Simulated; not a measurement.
# Nb2CN (R-3m): further runs

One crystal, Nb2CN, is run at these levels: PBEsol; tasks: single point.

Everything below comes from runs of the program. Logs are shortened: lines on timing, memory, paths and dates and some standing lists are left out, and cuts for length are marked.

## 1. The structure

The structure is trigonal, space group R-3m (No. 166). The conventional cell has a = 3.177 Å, b = 3.177 Å, c = 15.570 Å, α = 90.00°, β = 90.00°, γ = 120.00°. Nb (site symmetry 3m) has 3 C at 2.19 Å and 3 N at 2.31 Å as nearest neighbours. Around N (site symmetry -3m) lie 6 Nb at 2.31 Å. C (site symmetry -3m) has 6 Nb at 2.19 Å as nearest neighbours.

The cell comes from a database or a generator and needn't be the stable form of this composition.

## 2. Single point, PBEsol, 10.66 Å³/atom (volume scaled by 0.94)

input.yaml

```yaml
crystal:
  lattice:
    - [1.5559892849, 0.8983508325, 5.0840177163]
    - [-1.5559892849, 0.8983508325, 5.0840177163]
    - [0.0, -1.796701665, 5.0840177163]
  atoms:
    - { symbol: Nb, position: [0.256596, 0.256596, 0.256596] }
    - { symbol: Nb, position: [0.743404, 0.743404, 0.743404] }
    - { symbol: "N", position: [0.5, 0.5, 0.5] }
    - { symbol: C, position: [0.0, 0.0, 0.0] }
kpoints:
  mp_grid: { grid: [10, 10, 10] }
scf:
  occupations: { method: fermi_dirac, width: 0.05 }
hamiltonian:
  xc: pbesol
  pseudopotentials: { kind: all_electron, lapw: { basis_error: 0.001 } }
output:
  forces: true
  stress: true
  eigenvalues: true
```

Potentials or basis: all-electron LAPW, scalar-relativistic.

Command:

```
> dft run input.yaml --threads 2 --pin off --max-ram 8192MiB --backend cpu --events-out ev --progress --plain --runs-dir out
```

Standard output:

```text
Warning: RAYON_NUM_THREADS=2 ignored (pool sized by the plan → 2); use --threads N
LAPW: plane waves up to 9.047 Å⁻¹, error target 1.0e-3 eV per atom; small_component_spin mean_spin; C in spheres of 0.941 Å, 6 of its electrons in bands, Dirac shells []; N in spheres of 1.057 Å, 7 of its electrons in bands, Dirac shells []; Nb in spheres of 1.204 Å, 31 of its electrons in bands, Dirac shells [] (how accurate: hamiltonian.pseudopotentials.lapw.basis_error, Limitations)
Engine: dft, aarch64-unknown-linux-gnu
Pseudopotentials: kind: all_electron
Pseudopotential: Nb, LAPW, valence charge 31, lapw/all_electron/scalar/gaussian/Nb, Koelling and Harmon's equation, gaussian nucleus
Pseudopotential: N, LAPW, valence charge 7, lapw/all_electron/scalar/gaussian/N, Koelling and Harmon's equation, gaussian nucleus
Pseudopotential: C, LAPW, valence charge 6, lapw/all_electron/scalar/gaussian/C, Koelling and Harmon's equation, gaussian nucleus
Functional definition: PBEsol
  exchange = pbesol_x
  correlation = pbesol_c
Crystal: 4 atoms, lattice volume = 42.639 Å³
Basis set: ecut = 311.85944300864475 eV, 549 PW (Γ), FFT grids on a1−a3, a2−a3, a3, exchange–correlation at level 2
Bands: 45, of which v1, the nominal top of the filled ones, is band 38 counted from 1 (37 counted from 0)
Symmetry: 12 space group operations
Space group: R-3m (ITA 166), of the structure as read, at distance tolerance 3.5e-5 Å
k-points: 116 of 1000
Non-local potential: Nb, projectors of the file, none
Non-local potential: N, projectors of the file, none
Non-local potential: C, projectors of the file, none
Initial density: superposition of atomic densities (chi_scale 0.1, normalization cell, long waves kept (reshape's long-wave potential 0.07 eV rms))
Initial wavefunctions: plane waves of lowest kinetic energy (no species holds an atomic orbital)
Functional: x = pbesol(κ = 0.804, μ = 0.12345679012345678), c = pbesol(β = 0.046)
iter 1 solved again at ethr=2.25e-2 eV; its pass at ethr=1.00e-1 eV (dr2=1.69e1 eV) is discarded
SCF iter   1: F=—  HF=-210305.955873 eV  |F-HF|=—  |Δ(HF+E_count)|=         —  Δρ=1.73e-1  dr2=1.69e1  ethr=2.25e-2  ⟨swp⟩=2.0  Hψ=33188  notcnv=0
preconditioner: auto → Kerker (q_TF=auto, 2.998 Å⁻¹)  [metal: Δε(μ)=0.012 eV  Ē_g=19.930 eV  σ=0.050 eV  W_gap=0.06  n_scr=22 (ndim 8)  ℏωp=31.7 eV  f_vac=0.000  D(μ)=1.19/eV (n_scr^D=2)]
SCF iter   2: F=—  HF=-210299.270845 eV  |F-HF|=—  |Δ(HF+E_count)|=    6.69e0  Δρ=3.99e-2  dr2=1.70e0  ethr=2.25e-2  ⟨swp⟩=3.0  Hψ=15077  notcnv=0
SCF iter   3: F=—  HF=-210298.981067 eV  |F-HF|=—  |Δ(HF+E_count)|=   2.90e-1  Δρ=4.36e-2  dr2=1.26e0  ethr=2.27e-3  ⟨swp⟩=2.1  Hψ=16482  notcnv=0
SCF iter   4: F=—  HF=-210298.816135 eV  |F-HF|=—  |Δ(HF+E_count)|=         —  Δρ=2.34e-2  dr2=5.02e-1  ethr=1.68e-3  ⟨swp⟩=2.0  Hψ=14392  notcnv=0
the basis was enlarged: its passes take 525.0 KiB over the memory plan, 2 of 2 planned eigensolver slots
iter 5 solved again at ethr=2.90e-5 eV; its pass at ethr=6.69e-4 eV (dr2=2.17e-2 eV) is discarded
SCF iter   5: F=—  HF=-210298.743076 eV  |F-HF|=—  |Δ(HF+E_count)|=   7.31e-2  Δρ=5.11e-3  dr2=2.17e-2  ethr=2.90e-5  ⟨swp⟩=2.0  Hψ=27360  notcnv=0
SCF iter   6: F=—  HF=-210298.739950 eV  |F-HF|=—  |Δ(HF+E_count)|=   3.13e-3  Δρ=1.96e-3  dr2=3.44e-3  ethr=2.89e-5  ⟨swp⟩=2.0  Hψ=15819  notcnv=0
SCF iter   7: F=—  HF=-210298.738810 eV  |F-HF|=—  |Δ(HF+E_count)|=   1.14e-3  Δρ=7.80e-4  dr2=5.07e-4  ethr=4.58e-6  ⟨swp⟩=2.0  Hψ=15650  notcnv=0
SCF iter   8: F=—  HF=-210298.738687 eV  |F-HF|=—  |Δ(HF+E_count)|=   1.23e-4  Δρ=2.60e-4  dr2=4.56e-5  ethr=6.76e-7  ⟨swp⟩=3.0  Hψ=16041  notcnv=0
SCF iter   9: F=—  HF=-210298.738673 eV  |F-HF|=—  |Δ(HF+E_count)|=   1.46e-5  Δρ=7.74e-5  dr2=5.85e-6  ethr=6.08e-8  ⟨swp⟩=2.0  Hψ=15647  notcnv=0
SCF iter  10: F=—  HF=-210298.738671 eV  |F-HF|=—  |Δ(HF+E_count)|=   1.27e-6  Δρ=3.16e-5  dr2=6.46e-7  ethr=7.80e-9  ⟨swp⟩=2.0  Hψ=15647  notcnv=0
SCF iter  11: F=—  HF=-210298.738671 eV  |F-HF|=—  |Δ(HF+E_count)|=   1.79e-7  Δρ=1.38e-5  dr2=1.13e-7  ethr=8.61e-10  ⟨swp⟩=2.3  Hψ=15701  notcnv=0
SCF iter  12: F=-210298.738671 eV  HF=-210298.738671 eV  |F-HF|=6.03e-8  |Δ(HF+E_count)|=   6.65e-8  Δρ=6.50e-6  dr2=5.71e-8  ethr=1.51e-10  ⟨swp⟩=3.0  Hψ=15995  notcnv=0
SCF 1 converged in 12 iterations: F = -210298.738671 eV  dr2 = 5.71e-8
SCF converged after 12 iterations
Free energy (F): -210298.738671 eV
Harris-Foulkes:  -210298.738671 eV  (|F-HF|=6.03e-8)
Internal energy: -210298.728300 eV  (E = F + TS)
E sigma→0 (E₀):  -210298.733485 eV
Entropy (-TS):   -0.010371 eV (-2.593 meV/atom)
Fermi energy:    21.773283 eV
--- Per-component energies (eV) ---
  E_band       = -10114.963209
  E_kinetic    = 217462.744256
  E_xc         = -6692.747780
  E_electrostatic = -421068.724776  (all electrons and nuclei)
  E_smearing   = -0.010371  (= −TS)
  E_closure    = 0.000000  (closes the sum)
  E_atoms      = -210254.968086  (free atoms, spherical and without spin; not in F)
  Σ components = -210298.738671   (vs F -210298.738671, Δ=0.00e0)
  Basis errors (estimates in eV, not in F): energy 3.2e-4 per atom: plane waves 2.9e-4 (1.6e-4 summed), levels above the bands 3.1e-56, relativity 8.5e-9, radial functions 3.4e-5, core shells 7.5e-11; eigenvalues (radial functions only) 2.1e-6; not estimated: angular momenta, meshes, grids; target (lapw.basis_error) 1.0e-3; muffin-tin radii C 0.941 Å, N 1.057 Å, Nb 1.204 Å
--- Forces (eV/Å), atoms counted from 1 ---
  atom   1  Nb     0.00000000     0.00000000    -0.55067995
  atom   2  Nb    -0.00000000    -0.00000000     0.55067995
  atom   3  N     -0.00000000    -0.00000000     0.00000000
  atom   4  C     -0.00000000    -0.00000000     0.00000000
  max |Σ_I F_I| component: 8.55e-31 eV/Å
--- Stress (GPa, compression-positive) ---
        6.219035       0.000000      -0.000000
        0.000000       6.219035      -0.000000
       -0.000000      -0.000000       6.314697
  P = ⅓ Tr σ = 6.2509 GPa (62.509 kbar)
--- Band table (eV; the first three rows and the last of 116) ---
  k-point 0: bands = ["-413.8153", "-413.8153", "-354.1661", "-321.9617", "-321.9617", "-321.9489", "-321.9489", "-321.9489", "-321.9489", "-242.6279", "-171.8225", "-171.8225", "-171.8225", "-171.8225", "-171.8198", "-171.8198", "-171.8081", "-171.8081", "-171.8081", "-171.8081", "-34.0555", "-33.8955", "-10.8199", "-9.8467", "-9.8467", "-9.7342", "-9.7299", "-9.7299", "5.6034", "10.3423", "13.3909", "15.6728", "15.6728", "19.7538", "19.8895", "19.8895", "20.0605", "20.0605", "20.3109", "22.0096", "22.0096", "23.9229", "23.9229", "25.1158", "26.4129"]
  k-point 1: bands = ["-413.8153", "-413.8153", "-354.1661", "-321.9617", "-321.9617", "-321.9489", "-321.9489", "-321.9489", "-321.9489", "-242.6279", "-171.8225", "-171.8225", "-171.8225", "-171.8225", "-171.8198", "-171.8198", "-171.8081", "-171.8081", "-171.8081", "-171.8081", "-34.0433", "-33.8908", "-10.7826", "-9.9294", "-9.8658", "-9.8100", "-9.7444", "-9.7382", "5.7462", "10.2010", "13.6708", "15.8063", "15.8986", "18.4244", "18.9779", "19.0675", "20.0957", "20.8703", "21.0348", "22.3788", "23.1552", "23.5400", "23.8837", "25.1255", "27.2568"]
  k-point 2: bands = ["-413.8153", "-413.8153", "-354.1661", "-321.9617", "-321.9617", "-321.9489", "-321.9489", "-321.9489", "-321.9489", "-242.6279", "-171.8225", "-171.8225", "-171.8225", "-171.8225", "-171.8198", "-171.8198", "-171.8081", "-171.8081", "-171.8081", "-171.8081", "-34.0103", "-33.8793", "-10.6813", "-10.1281", "-10.0099", "-9.9149", "-9.7828", "-9.7704", "6.0733", "10.0032", "14.3098", "16.1448", "16.3397", "16.6856", "18.0183", "18.2876", "19.8899", "21.7909", "21.9821", "23.0038", "23.0163", "24.1182", "24.1279", "25.6297", "28.2803"]
  k-point 115: bands = ["-413.8153", "-413.8153", "-354.1661", "-321.9617", "-321.9617", "-321.9489", "-321.9489", "-321.9489", "-321.9489", "-242.6279", "-171.8225", "-171.8225", "-171.8225", "-171.8225", "-171.8198", "-171.8198", "-171.8081", "-171.8081", "-171.8081", "-171.8081", "-34.0204", "-33.9316", "-10.4888", "-10.1055", "-9.8240", "-9.8240", "-9.7534", "-9.7534", "6.0613", "9.3492", "15.5947", "16.6062", "16.8514", "16.8514", "17.1035", "17.1035", "21.0621", "21.0621", "21.6791", "22.4297", "22.4297", "22.5788", "25.2621", "25.2621", "27.8819"]
```

Wall time 51 s (2 threads of Arm Neoverse V1, shared host); peak memory 0.85 GiB.

Results:

```
Free energy            : -210298.7387 eV
Pressure               : 6.3 GPa
Largest force          : 0.551 eV/Å
Band gap on the k mesh : none (metal or under the smearing width)
```

## 3. Single point, PBEsol, 10.89 Å³/atom (volume scaled by 0.96)

Changes to input.yaml since step 2:

```diff
@@ -2,5 +2,5 @@
   lattice:
-    - [1.5559892849, 0.8983508325, 5.0840177163]
-    - [-1.5559892849, 0.8983508325, 5.0840177163]
-    - [0.0, -1.796701665, 5.0840177163]
+    - [1.566947317, 0.9046774553, 5.1198218376]
+    - [-1.566947317, 0.9046774553, 5.1198218376]
+    - [0.0, -1.8093549105, 5.1198218376]
   atoms:
```

Potentials or basis: all-electron LAPW, scalar-relativistic.

Command:

```
> dft run input.yaml --threads 2 --pin off --max-ram 8192MiB --backend cpu --events-out ev --progress --plain --runs-dir out
```

Wall time 51 s (2 threads of Arm Neoverse V1, shared host); peak memory 0.85 GiB.

It converged, with:

| Property | Result |
| --- | --- |
| Free energy | -210298.7538 eV |
| Pressure | -0.8 GPa |
| Largest force | 0.385 eV/Å |
| Band gap on the k mesh | none (metal or under the smearing width) |

## 4. Single point, PBEsol, 11.11 Å³/atom (volume scaled by 0.98)

Changes to input.yaml since step 3:

```diff
@@ -2,5 +2,5 @@
   lattice:
-    - [1.566947317, 0.9046774553, 5.1198218376]
-    - [-1.566947317, 0.9046774553, 5.1198218376]
-    - [0.0, -1.8093549105, 5.1198218376]
+    - [1.5777541917, 0.9109168073, 5.1551320695]
+    - [-1.5777541917, 0.9109168073, 5.1551320695]
+    - [0.0, -1.8218336146, 5.1551320695]
   atoms:
```

Command:

```
> dft run input.yaml --threads 2 --pin off --max-ram 8192MiB --backend cpu --events-out ev --progress --plain --runs-dir out
```

Wall time 52 s (2 threads of Arm Neoverse V1, shared host); peak memory 0.85 GiB.

It converged, with:

```
Free energy            : -210298.7314 eV
Pressure               : -7.1 GPa
Largest force          : 0.232 eV/Å
Band gap on the k mesh : none (metal or under the smearing width)
```

## 5. Single point, PBEsol, 11.34 Å³/atom

Changes to input.yaml since step 4:

```diff
@@ -2,5 +2,5 @@
   lattice:
-    - [1.5777541917, 0.9109168073, 5.1551320695]
-    - [-1.5777541917, 0.9109168073, 5.1551320695]
-    - [0.0, -1.8218336146, 5.1551320695]
+    - [1.5884150164, 0.9170718373, 5.1899650996]
+    - [-1.5884150164, 0.9170718373, 5.1899650996]
+    - [0.0, -1.8341436746, 5.1899650996]
   atoms:
```

Command:

```
> dft run input.yaml --threads 2 --pin off --max-ram 8192MiB --backend cpu --events-out ev --progress --plain --runs-dir out
```

Wall time 52 s (2 threads of Arm Neoverse V1, shared host); peak memory 0.85 GiB.

The run converged. Its results:

```yaml
Free_energy: -210298.6752 eV
Pressure: -12.7 GPa
Largest_force: 0.088 eV/Å
Band_gap_on_the_k_mesh: none (metal or under the smearing width)
```

## 6. Single point, PBEsol, 11.57 Å³/atom (volume scaled by 1.02)

Changes to input.yaml since step 5:

```diff
@@ -2,5 +2,5 @@
   lattice:
-    - [1.5884150164, 0.9170718373, 5.1899650996]
-    - [-1.5884150164, 0.9170718373, 5.1899650996]
-    - [0.0, -1.8341436746, 5.1899650996]
+    - [1.5989346277, 0.9231453377, 5.2243367311]
+    - [-1.5989346277, 0.9231453377, 5.2243367311]
+    - [0.0, -1.8462906754, 5.2243367311]
   atoms:
```

Potentials or basis: all-electron LAPW, scalar-relativistic.

Command:

```
> dft run input.yaml --threads 2 --pin off --max-ram 8192MiB --backend cpu --events-out ev --progress --plain --runs-dir out
```

Wall time 52 s (2 threads of Arm Neoverse V1, shared host); peak memory 0.85 GiB.

It converged, with:

| Property | Result |
| --- | --- |
| Free energy | -210298.5888 eV |
| Pressure | -17.7 GPa |
| Largest force | 0.045 eV/Å |
| Band gap on the k mesh | none (metal or under the smearing width) |

## 7. Single point, PBEsol, 11.79 Å³/atom (volume scaled by 1.04)

Changes to input.yaml since step 6:

```diff
@@ -2,5 +2,5 @@
   lattice:
-    - [1.5989346277, 0.9231453377, 5.2243367311]
-    - [-1.5989346277, 0.9231453377, 5.2243367311]
-    - [0.0, -1.8462906754, 5.2243367311]
+    - [1.609317611, 0.9291399559, 5.2582619462]
+    - [-1.609317611, 0.9291399559, 5.2582619462]
+    - [0.0, -1.8582799119, 5.2582619462]
   atoms:
```

Command:

```
> dft run input.yaml --threads 2 --pin off --max-ram 8192MiB --backend cpu --events-out ev --progress --plain --runs-dir out
```

Wall time 55 s (2 threads of Arm Neoverse V1, shared host); peak memory 0.85 GiB.

Results (log left out):

```
Free energy            : -210298.4754 eV
Pressure               : -22.2 GPa
Largest force          : 0.169 eV/Å
Band gap on the k mesh : none (metal or under the smearing width)
```

## 8. Single point, PBEsol, 12.02 Å³/atom (volume scaled by 1.06)

Changes to input.yaml since step 7:

```diff
@@ -2,5 +2,5 @@
   lattice:
-    - [1.609317611, 0.9291399559, 5.2582619462]
-    - [-1.609317611, 0.9291399559, 5.2582619462]
-    - [0.0, -1.8582799119, 5.2582619462]
+    - [1.619568318, 0.9350582044, 5.2917549635]
+    - [-1.619568318, 0.9350582044, 5.2917549635]
+    - [0.0, -1.8701164088, 5.2917549635]
   atoms:
```

Command:

```
> dft run input.yaml --threads 2 --pin off --max-ram 8192MiB --backend cpu --events-out ev --progress --plain --runs-dir out
```

Wall time 54 s (2 threads of Arm Neoverse V1, shared host); peak memory 0.85 GiB.

Results (log left out):

| Item | Value |
| --- | --- |
| Free energy | -210298.3379 eV |
| Pressure | -26.3 GPa |
| Largest force | 0.284 eV/Å |
| Band gap on the k mesh | none (metal or under the smearing width) |
